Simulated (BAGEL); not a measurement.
# HF/6-31G(d) (density fitting with cc-pvqz-jkfit, spherical functions) run of CHBr3 (bromoform)

Aim: the vertical ionisation energy of CHBr3 (bromoform) at HF/6-31G* (density fitting with cc-pvqz-jkfit, spherical functions), from 2 runs. 

Program for the calculation: BAGEL 1.2.2.

**Experimental background.**

NIST CCCBDB quotes, for the gas: dipole moment 0.99 D.

The runs below are set against these values where they give the same quantity.

## (1) The system as given

CHBr3: 5 atoms, total charge 0, spin state singlet. As SMILES, `BrC(Br)Br`. The coordinates come from a PBE0-D4/def2-TZVP relaxation.

Bond lengths: Br1–C2 1.922 Å, C2–Br3 1.922 Å, C2–Br4 1.922 Å, C2–H5 1.083 Å. Angles: Br1–C2–Br3 111.8°, Br1–C2–Br4 111.8°, Br3–C2–Br4 111.8°, Br1–C2–H5 107.1°, Br3–C2–H5 107.1°, Br4–C2–H5 107.1°.

## (2) The energy at HF/6-31G(d) (density fitting with cc-pvqz-jkfit, spherical functions)

input.json reads:

```json
{ "bagel" : [

{
  "title" : "molecule",
  "basis" : "6-31gs.json",
  "df_basis" : "cc-pvqz-jkfit",
  "angstrom" : true,
  "geometry" : [
    { "atom" : "Br", "xyz" : [   -0.678530,    0.301690,    1.738170 ] },
    { "atom" : "C", "xyz" : [    0.069950,    0.097560,   -0.020620 ] },
    { "atom" : "Br", "xyz" : [    1.208400,   -1.447050,   -0.136140 ] },
    { "atom" : "Br", "xyz" : [   -1.291550,    0.082940,   -1.377570 ] },
    { "atom" : "H", "xyz" : [    0.691730,    0.964850,   -0.203840 ] }
  ]
},
{
  "title" : "hf"
},
{
  "title" : "print",
  "file" : "orbitals.molden",
  "orbitals" : true
}

]}
```

The basis set 6-31G* is read from a file made from the Basis Set Exchange's data (not shown).

Launch:

```console
$ BAGEL_NUM_THREADS=1 BAGEL input.json > input.out
```

The program printed:

```text
* using 1 threads per process

  ===============================================================
  ===============================================================

  *** Geometry ***

  { "atom" : "Br", "xyz" : [     -1.282236,      0.570111,      3.284665 ] },
  { "atom" : "C", "xyz" : [      0.132186,      0.184362,     -0.038966 ] },
  { "atom" : "Br", "xyz" : [      2.283545,     -2.734528,     -0.257267 ] },
  { "atom" : "Br", "xyz" : [     -2.440676,      0.156734,     -2.603230 ] },
  { "atom" : "H", "xyz" : [      1.307180,      1.823302,     -0.385202 ] },

  Number of auxiliary basis functions:      811

  Since a DF basis is specified, we compute 2- and 3-index integrals:
    o Being stored without compression. Storage requirement is 0.081 GB

  Number of basis functions:      112
  Number of electrons      :      112

    * METHOD: MOLECULE                             1.03

  *** RHF ***

  === Nuclear Repulsion ===
   809.8474688189

      * DIIS with orbital gradients will be used.

  === RHF iteration (6-31gs.json) ===
      0      -7754.63822640          0.00846520           0.63
      1      -7754.68210415          0.00647328           0.64
      2      -7754.72230017          0.00090651           0.63
      3      -7754.72418261          0.00024216           0.63
      4      -7754.72429638          0.00008096           0.63
      5      -7754.72431700          0.00002179           0.64
      6      -7754.72431871          0.00000624           0.64
      7      -7754.72431885          0.00000257           0.63
      8      -7754.72431889          0.00000060           0.64
      9      -7754.72431889          0.00000014           0.63
     10      -7754.72431889          0.00000005           0.63
     11      -7754.72431889          0.00000001           0.63
     12      -7754.72431889          0.00000000           0.63
    * SCF iteration converged.

    * Permanent dipole moment:
           (   -0.250540,    -0.349464,     0.073844) a.u.

    * METHOD: HF                                   9.04

    * METHOD: PRINT                                0.03

  ===============================================================
```

Run time: 11 s. Hardware: 1 thread of Arm Neoverse V1, shared host; peak memory 0.34 GiB.

## (3) The doublet cation

input.json reads:

```json
{ "bagel": [

{
  "title": "molecule",
  "basis": "6-31gs.json",
  "df_basis": "cc-pvqz-jkfit",
  "angstrom": true,
  "geometry": [
    { "atom": "Br", "xyz": [   -0.678530,    0.301690,    1.738170 ] },
    { "atom": "C", "xyz": [    0.069950,    0.097560,   -0.020620 ] },
    { "atom": "Br", "xyz": [    1.208400,   -1.447050,   -0.136140 ] },
    { "atom": "Br", "xyz": [   -1.291550,    0.082940,   -1.377570 ] },
    { "atom": "H", "xyz": [    0.691730,    0.964850,   -0.203840 ] }
  ]
},
{ "title": "uhf", "charge": 1, "nopen": 1 },
{ "title": "print", "file": "orbitals.molden", "orbitals": true }

]}
```

The basis set 6-31G* is read from a file made from the Basis Set Exchange's data (not shown).

Launch:

```console
$ BAGEL_NUM_THREADS=1 BAGEL input.json > input.out
```

The program printed:

```text
* using 1 threads per process

  ===============================================================
  ===============================================================

  *** Geometry ***

  { "atom" : "Br", "xyz" : [     -1.282236,      0.570111,      3.284665 ] },
  { "atom" : "C", "xyz" : [      0.132186,      0.184362,     -0.038966 ] },
  { "atom" : "Br", "xyz" : [      2.283545,     -2.734528,     -0.257267 ] },
  { "atom" : "Br", "xyz" : [     -2.440676,      0.156734,     -2.603230 ] },
  { "atom" : "H", "xyz" : [      1.307180,      1.823302,     -0.385202 ] },

  Number of auxiliary basis functions:      811

  Since a DF basis is specified, we compute 2- and 3-index integrals:
    o Being stored without compression. Storage requirement is 0.081 GB

  Number of basis functions:      112
  Number of electrons      :      112

    * METHOD: MOLECULE                             1.01

  *** Open-shell HF ***

  === Nuclear Repulsion ===
   809.8474688189

      * DIIS with orbital gradients will be used.

  === UHF iteration (6-31gs.json) ===
      0      -7754.23349870          0.01799933           1.22
      1      -7754.28628811          0.01383685           1.23
      2      -7754.30615072          0.01121840           1.24
      3      -7754.33635350          0.00060255           1.23
      4      -7754.33673932          0.00017002           1.22
      5      -7754.33676408          0.00006265           1.22
      6      -7754.33676842          0.00001358           1.23
      7      -7754.33676877          0.00000412           1.22
      8      -7754.33676886          0.00000158           1.22
      9      -7754.33676890          0.00000084           1.23
     10      -7754.33676892          0.00000085           1.22
     11      -7754.33676892          0.00000083           1.22
     12      -7754.33676891          0.00000070           1.21
     13      -7754.33676890          0.00000035           1.21
     14      -7754.33676891          0.00000015           1.22
     15      -7754.33676892          0.00000008           1.22
     16      -7754.33676893          0.00000004           1.22
     17      -7754.33676893          0.00000002           1.21
     18      -7754.33676893          0.00000002           1.20
     19      -7754.33676893          0.00000001           1.21
     20      -7754.33676893          0.00000001           1.22
    * SCF iteration converged.

    * S^2 (UHF) is 0.7684

    * Permanent dipole moment:
           (   -0.253756,    -0.353860,     0.074833) a.u.

    * METHOD: UHF                                 26.38

    * METHOD: PRINT                                0.03

  ===============================================================
```

Wall time 28 s (1 thread of Arm Neoverse V1, shared host); peak memory 0.34 GiB.

## (4) Outcome

Level: HF/6-31G* (density fitting with cc-pvqz-jkfit, spherical functions).

| quantity | value |
| --- | --- |
| singlet CHBr3: total energy | -7754.72432 Eh |
| singlet CHBr3: dipole moment | 1.11 D |
| singlet CHBr3: HOMO energy | -11.10 eV |
| singlet CHBr3: LUMO energy | 1.86 eV |
| singlet CHBr3: HOMO–LUMO gap | 12.96 eV |
| doublet cation: total energy | -7754.33677 Eh |
| doublet cation: ⟨S²⟩ | 0.768 |
| vertical ionisation energy (to the doublet cation) | 10.546 eV |

What this shows: The vertical ionisation energy comes to 10.55 eV (243 kcal/mol). −ε(HOMO) before ionisation, 11.10 eV, is 0.56 eV above this ionisation energy. At HF/6-31G*: Experiment gives 0.99 D for the dipole moment (NIST CCCBDB), so the computed value is 0.12 D (12 %) too high.
